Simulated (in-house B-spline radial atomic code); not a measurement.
# I²⁰⁺: excited configurations

Aim: the energies of several excited configurations of I²⁰⁺ above a reference configuration, each from its own self-consistent run.

Method: Dirac-Hartree-Fock, average of configuration, Fermi nucleus, basis-set limit. Code: in-house B-spline radial atomic code version 1.

## 1. Starting point

| Quantity | Value |
| --- | --- |
| element | iodine (Z = 53) |
| charge | +20 |
| electrons | 33 |
| configuration | [Ar] 3d10 4s2 4p3 |
| Hamiltonian | Dirac-Coulomb |
| nucleus | Fermi, rms radius 4.750 fm |

Outer shells as boxes (Hund's rule):

[Ar] 3d10 4s2 4p3
```
[Ar] core
3d [↑↓][↑↓][↑↓][↑↓][↑↓]
4s [↑↓]
4p [↑ ][↑ ][↑ ]
```

The boxes draw the filling by Hund's rule, which heavy ions in jj coupling don't follow; these runs average over all states of the configuration.

The run's settings:

```ini
Z = 53
electrons = 33.0
configuration = [Ar] 3d10 4s2 4p3
hamiltonian = dirac
method = hf
spin_polarised = False
nucleus = fermi
rms_radius = 4.75
mass_number = 127
atomic_mass = 126.904472592
speed_of_light = 137.035999084
```

From the earlier run of the reference: total energy -6946.950410 hartree. Levels, eight at most:

```
orbital  occupation  energy (eV)  <r> (bohr)
  3s1/2           2     -1638.51      0.3091
  3p1/2           2     -1497.99      0.2998
  3p3/2           4     -1438.59      0.3105
  3d3/2           4     -1196.82      0.2808
  3d5/2           6     -1184.39      0.2843
  4s1/2           2      -668.53      0.6692
  4p1/2           1      -616.95      0.6795
  4p3/2           2      -601.79      0.6963
```

## 2. Configuration [Ar] 3d9 4s2 4p3 4d1

Settings: those of step 1 with these lines changed.

```diff
@@ -2,3 +2,3 @@
 electrons = 33.0
-configuration = [Ar] 3d10 4s2 4p3
+configuration = [Ar] 3d9 4s2 4p3 4d1
 hamiltonian = dirac
```

From the run's result record (rounded, not every field):

```text
{
  "status": "converged",
  "iterations": 9,
  "energy [hartree]": {"total": -6922.69723461, "kinetic": 7349.05808904, "nuclear": -16101.1064712, "coulomb": 1983.55138547, "exact_exchange": -154.200237964},
  "breit [hartree]": {"gaunt": 5.940469, "retardation": -0.6068659, "frequency_dependence": -0.05828654},
  "qed [hartree]": {"self_energy": 4.114588, "uehling": -0.5617755, "wichmann_kroll": 0.01286507},
  "recoil [hartree]": 0.02050842,
  "total_with_corrections [hartree]": -6913.83573243,
  "orbitals [hartree, bohr; first row names the columns]": [
    ["name", "occ", "eps", "<r>"],
    ["1s1/2", 2.0, -1248.6434, 0.027217],
    ["2s1/2", 2.0, -215.37214, 0.11639],
    ["2p1/2", 2.0, -202.99465, 0.098387],
    ["2p3/2", 4.0, -191.94588, 0.10399],
    ["3s1/2", 2.0, -61.24479, 0.30735],
    ["3p1/2", 2.0, -56.082697, 0.29783],
    ["3p3/2", 4.0, -53.867964, 0.30837],
    ["3d3/2", 3.6, -45.199428, 0.27782],
    ["3d5/2", 5.4, -44.734203, 0.28114],
    ["4s1/2", 2.0, -24.936625, 0.66228],
    ["4p1/2", 1.0, -23.049006, 0.67145],
    ["4p3/2", 2.0, -22.47504, 0.68803],
    ["4d3/2", 0.4, -19.327057, 0.70162],
    ["4d5/2", 0.6, -19.215841, 0.70637]
  ],
  "sum_r [bohr^k]": {"-1": 303.7986, "1": 9.938635, "2": 4.922796},
  "energy_minus_base [hartree]": 24.2531758,
  "energy_minus_base_with_corrections [hartree]": 24.2380041
}
```

Wall time 0.64 s (1 thread, shared host).

energy_minus_base is the energy less that of the reference run.

Radial density 4πr²n(r) and radial functions P(r) = rR(r):

```
r (bohr)      4πr²n   3d5/2    4p3/2    4d5/2
 0.00203      6.522  0.0000   0.0039   0.0000
 0.00295      11.79  0.0001   0.0080   0.0001
 0.00429      20.41  0.0004   0.0161   0.0002
 0.00623      33.08  0.0011   0.0319   0.0006
 0.00906      49.01  0.0032   0.0616   0.0018
  0.0132      63.84  0.0092   0.1153   0.0051
  0.0191      69.97  0.0251   0.2026   0.0139
  0.0278      64.77  0.0662   0.3325   0.0366
  0.0404      60.93  0.1641   0.4822   0.0904
  0.0588      75.30  0.3743   0.5701   0.2046
  0.0854      88.21  0.7557   0.4382   0.4051
   0.124      69.34  1.3009  -0.0384   0.6651
   0.180      60.39  1.8085  -0.6666   0.8122
   0.262      69.06  1.8894  -0.7748   0.5265
   0.381      36.39  1.3425   0.1358  -0.3297
   0.554      16.03  0.5633   1.2677  -1.2170
   0.805      9.215  0.1138   1.2489  -1.2323
    1.17      1.092  0.0082   0.4426  -0.5198
    1.70    0.01326  0.0001   0.0468  -0.0740
    2.47  7.855e-06  0.0000   0.0009  -0.0023
```

On the record's full grid the radial density has clear maxima near r = 0.019, 0.085, 0.26 bohr.

## 3. Configuration [Ar] 3d9 4s2 4p3 7f1

Settings: those of step 2 with these lines changed.

```diff
@@ -2,3 +2,3 @@
 electrons = 33.0
-configuration = [Ar] 3d9 4s2 4p3 4d1
+configuration = [Ar] 3d9 4s2 4p3 7f1
 hamiltonian = dirac
```

Result record:

```text
{
  "status": "converged",
  "iterations": 9,
  "energy [hartree]": {"total": -6908.27742113, "kinetic": 7334.71885836, "nuclear": -16038.7597467, "coulomb": 1949.36254593, "exact_exchange": -153.599078679},
  "breit [hartree]": {"gaunt": 5.934742, "retardation": -0.6056956, "frequency_dependence": -0.058332},
  "qed [hartree]": {"self_energy": 4.115458, "uehling": -0.5618805, "wichmann_kroll": 0.01286747},
  "recoil [hartree]": 0.02050177,
  "total_with_corrections [hartree]": -6899.41976035,
  "orbitals [hartree, bohr; first row names the columns]": [
    ["name", "occ", "eps", "<r>"],
    ["1s1/2", 2.0, -1249.8348, 0.027218],
    ["2s1/2", 2.0, -216.5468, 0.11638],
    ["2p1/2", 2.0, -204.17536, 0.09837],
    ["2p3/2", 4.0, -193.12408, 0.10397],
    ["3s1/2", 2.0, -62.293941, 0.30699],
    ["3p1/2", 2.0, -57.136855, 0.29741],
    ["3p3/2", 4.0, -54.915696, 0.3079],
    ["3d3/2", 3.6, -46.260654, 0.27733],
    ["3d5/2", 5.4, -45.793422, 0.28063],
    ["4s1/2", 2.0, -25.725966, 0.65762],
    ["4p1/2", 1.0, -23.817395, 0.66596],
    ["4p3/2", 2.0, -23.231957, 0.68222],
    ["7f5/2", 0.42857, -4.8251776, 2.9747],
    ["7f7/2", 0.57143, -4.8219637, 2.9771]
  ],
  "sum_r [bohr^k]": {"-1": 302.6222, "1": 12.17571, "2": 14.33616},
  "energy_minus_base [hartree]": 38.6729893,
  "energy_minus_base_with_corrections [hartree]": 38.6539762
}
```

Run time: 1.1 s. Hardware: 1 thread, shared host.

## 4. Run with [Ar] 3d10 4s1 4p3 5g1

Settings: those of step 3 with these lines changed.

```diff
@@ -2,3 +2,3 @@
 electrons = 33.0
-configuration = [Ar] 3d9 4s2 4p3 7f1
+configuration = [Ar] 3d10 4s1 4p3 5g1
 hamiltonian = dirac
```

Result record:

```text
{
  "status": "converged",
  "iterations": 9,
  "energy [hartree]": {"total": -6931.35452574, "kinetic": 7355.59106674, "nuclear": -16131.1259712, "coulomb": 2000.63235169, "exact_exchange": -156.451973006},
  "breit [hartree]": {"gaunt": 5.945718, "retardation": -0.607301, "frequency_dependence": -0.05831798},
  "qed [hartree]": {"self_energy": 4.100669, "uehling": -0.5600429, "wichmann_kroll": 0.01282583},
  "recoil [hartree]": 0.02045091,
  "total_with_corrections [hartree]": -6922.5005246,
  "orbitals [hartree, bohr; first row names the columns]": [
    ["name", "occ", "eps", "<r>"],
    ["1s1/2", 2.0, -1247.9017, 0.027217],
    ["2s1/2", 2.0, -214.53321, 0.11645],
    ["2p1/2", 2.0, -202.18011, 0.098425],
    ["2p3/2", 4.0, -191.13238, 0.10404],
    ["3s1/2", 2.0, -60.863243, 0.30917],
    ["3p1/2", 2.0, -55.739863, 0.29934],
    ["3p3/2", 4.0, -53.55013, 0.30995],
    ["3d3/2", 4.0, -44.692986, 0.28022],
    ["3d5/2", 6.0, -44.23431, 0.2836],
    ["4s1/2", 1.0, -25.044314, 0.66388],
    ["4p1/2", 1.0, -22.98842, 0.67453],
    ["4p3/2", 2.0, -22.420318, 0.69127],
    ["5g7/2", 0.44444, -8.9576926, 1.2667],
    ["5g9/2", 0.55556, -8.9557822, 1.2673]
  ],
  "sum_r [bohr^k]": {"-1": 304.365, "1": 10.16765, "2": 5.761022},
  "energy_minus_base [hartree]": 15.5958847,
  "energy_minus_base_with_corrections [hartree]": 15.573212
}
```

Wall time 0.78 s (1 thread, shared host).

## 5. Run with [Ar] 3d10 4s1 4p3 7g1

Settings: those of step 4 with these lines changed.

```diff
@@ -2,3 +2,3 @@
 electrons = 33.0
-configuration = [Ar] 3d10 4s1 4p3 5g1
+configuration = [Ar] 3d10 4s1 4p3 7g1
 hamiltonian = dirac
```

Result record:

```text
{
  "status": "converged",
  "iterations": 9,
  "energy [hartree]": {"total": -6926.96833951, "kinetic": 7351.21294165, "nuclear": -16108.8832597, "coulomb": 1987.13315101, "exact_exchange": -156.431172427},
  "breit [hartree]": {"gaunt": 5.945897, "retardation": -0.6073264, "frequency_dependence": -0.05832115},
  "qed [hartree]": {"self_energy": 4.100701, "uehling": -0.560046, "wichmann_kroll": 0.01282591},
  "recoil [hartree]": 0.02043127,
  "total_with_corrections [hartree]": -6918.11417845,
  "orbitals [hartree, bohr; first row names the columns]": [
    ["name", "occ", "eps", "<r>"],
    ["1s1/2", 2.0, -1248.322, 0.027217],
    ["2s1/2", 2.0, -214.95502, 0.11645],
    ["2p1/2", 2.0, -202.60165, 0.098425],
    ["2p3/2", 4.0, -191.55402, 0.10404],
    ["3s1/2", 2.0, -61.286982, 0.30917],
    ["3p1/2", 2.0, -56.16348, 0.29934],
    ["3p3/2", 4.0, -53.973808, 0.30996],
    ["3d3/2", 4.0, -45.116256, 0.28022],
    ["3d5/2", 6.0, -44.657602, 0.2836],
    ["4s1/2", 1.0, -25.457364, 0.6632],
    ["4p1/2", 1.0, -23.399497, 0.67365],
    ["4p3/2", 2.0, -22.829683, 0.69027],
    ["7g7/2", 0.44444, -4.5704478, 2.9598],
    ["7g9/2", 0.55556, -4.5695845, 2.9606]
  ],
  "sum_r [bohr^k]": {"-1": 303.9453, "1": 11.85728, "2": 13.92858},
  "energy_minus_base [hartree]": 19.9820709,
  "energy_minus_base_with_corrections [hartree]": 19.9595581
}
```

Wall time 1.1 s (1 thread, shared host).

## 6. Run with [Ne] 3s2 3p5 3d10 4s2 4p3 6f1

Settings: those of step 5 with these lines changed.

```diff
@@ -2,3 +2,3 @@
 electrons = 33.0
-configuration = [Ar] 3d10 4s1 4p3 7g1
+configuration = [Ne] 3s2 3p5 3d10 4s2 4p3 6f1
 hamiltonian = dirac
```

Result record:

```text
{
  "status": "converged",
  "iterations": 9,
  "energy [hartree]": {"total": -6900.17001872, "kinetic": 7324.0908497, "nuclear": -16028.8679189, "coulomb": 1957.51121467, "exact_exchange": -152.90416416},
  "breit [hartree]": {"gaunt": 5.890243, "retardation": -0.5987111, "frequency_dependence": -0.05693955},
  "qed [hartree]": {"self_energy": 4.112375, "uehling": -0.5618246, "wichmann_kroll": 0.01286558},
  "recoil [hartree]": 0.02044804,
  "total_with_corrections [hartree]": -6891.35156229,
  "orbitals [hartree, bohr; first row names the columns]": [
    ["name", "occ", "eps", "<r>"],
    ["1s1/2", 2.0, -1249.8861, 0.027214],
    ["2s1/2", 2.0, -216.20474, 0.11636],
    ["2p1/2", 2.0, -203.86083, 0.098459],
    ["2p3/2", 4.0, -192.79778, 0.10408],
    ["3s1/2", 2.0, -61.859927, 0.30742],
    ["3p1/2", 1.6667, -56.928009, 0.2972],
    ["3p3/2", 3.3333, -54.718532, 0.30763],
    ["3d3/2", 4.0, -45.87724, 0.27791],
    ["3d5/2", 6.0, -45.413831, 0.28122],
    ["4s1/2", 2.0, -25.549558, 0.65848],
    ["4p1/2", 1.0, -23.636547, 0.66763],
    ["4p3/2", 2.0, -23.052671, 0.68398],
    ["6f5/2", 0.42857, -6.643374, 2.0803],
    ["6f7/2", 0.57143, -6.6383423, 2.0823]
  ],
  "sum_r [bohr^k]": {"-1": 302.4356, "1": 11.26894, "2": 9.235353},
  "energy_minus_base [hartree]": 46.7803917,
  "energy_minus_base_with_corrections [hartree]": 46.7221743
}
```

Run time: 1 s. Hardware: 1 thread, shared host.

## 7. Energies above the reference

| net move | configuration | energy above the reference (eV) | with Breit, QED, recoil (eV) | largest <r> (bohr) |
| --- | --- | --- | --- | --- |
| 4s → 5g | [Ar] 3d10 4s1 4p3 5g1 | 424.39 | 423.77 | 1.27 |
| 4s → 7g | [Ar] 3d10 4s1 4p3 7g1 | 543.74 | 543.13 | 2.96 |
| 3d → 4d | [Ar] 3d9 4s2 4p3 4d1 | 659.96 | 659.55 | 0.706 |
| 3d → 7f | [Ar] 3d9 4s2 4p3 7f1 | 1052.35 | 1051.83 | 2.98 |
| 3p → 6f | [Ne] 3s2 3p5 3d10 4s2 4p3 6f1 | 1272.96 | 1271.38 | 2.08 |

Quantum defects of the promoted electron, δ = n − ζ/√(−2ε) with ζ = 21 and ε its orbital energy in hartree:

| promotion | δ |
| --- | --- |
| 4s → 5g | 0.038 |
| 4s → 7g | 0.054 |
| 3d → 7f | 0.239 |
| 3p → 6f | 0.238 |

What this shows: At the bottom stands 4s → 5g (424.39 eV), at the top 3p → 6f (1272.96 eV). 3 of them lie more than 2 % above the ionisation threshold that Koopmans' theorem gives (601.79 eV), where such states can decay by emitting an electron. Two partly filled shells share a symmetry and can mix in the average, which may lower the energy, for: 3d → 4d; 3p → 6f. These are averages over configurations, without correlation, not spectroscopic levels.
